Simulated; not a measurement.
MnCo:

```xyz
2
Lattice="2.8536 0.0000 0.0000 0.0000 2.8536 0.0000 0.0000 0.0000 2.8536" Properties=species:S:1:pos:R:3 pbc="T T T"
Co    1.4268    1.4268    1.4268
Mn    0.0000    0.0000    0.0000
```

The cell comes from a database or a generator and needn't be the stable form of this composition.

- Program: an electronic-structure code
- Task: relaxation of cell and atoms
- Functional: PBEsol0
- Potentials or basis: built-in PAW
- Cutoff: 420 eV (not typed: the program's choice for these potentials)
- k mesh: 5 × 5 × 5
- Occupations: fermi-dirac, width 0.05 eV
- Spin: collinear spin, ferromagnetic start
- Starting moments: [2.0, 4.0] μB

At the start: volume 11.62 Å³/atom.

Q: Where does the relaxation end?

A: It ends after 5 steps and the volume is 11.33 Å³/atom (-2.5 %); space group Pm-3m (No. 221, to 0.05 Å); moment 4.19 μB per cell.

Step by step:
```
step  energy change (eV)  largest force (eV/Å)  volume (Å³)
   1              0.0000                0.0000        23.24
   2             -0.0079                0.0000        22.88
   3             -0.0097                0.0000        22.64
   4             -0.0097                0.0000        22.66
   5             -0.0087                0.0000        22.66
```

Final structure:
```
Co Mn
1.0
     2.82963    0.00000    0.00000
     0.00000    2.82963    0.00000
     0.00000    0.00000    2.82963
Co Mn
1 1
Direct
  0.50000 0.50000 0.50000
  0.00000 0.00000 0.00000
```

Caveat: the k mesh is coarse (spacing up to 0.44 Å⁻¹), so the values aren't converged, least of all with exact exchange; the magnetic or orbital state may not be the lowest; the plane-wave basis is chosen anew once the cell has moved, so the energies of steps on either side of that aren't comparable; the PAW data sets come from PBE, with cores solved anew for the run's functional, which leaves a small shift of forces and pressure.

The PBEsol0 cell relaxation behind this (2 atoms in its input) took 2.1 min (wall time) on one NVIDIA H100 GPU, with 2 threads of AMD EPYC 7R13 (Zen 3). The host was shared, and the program was a development build.
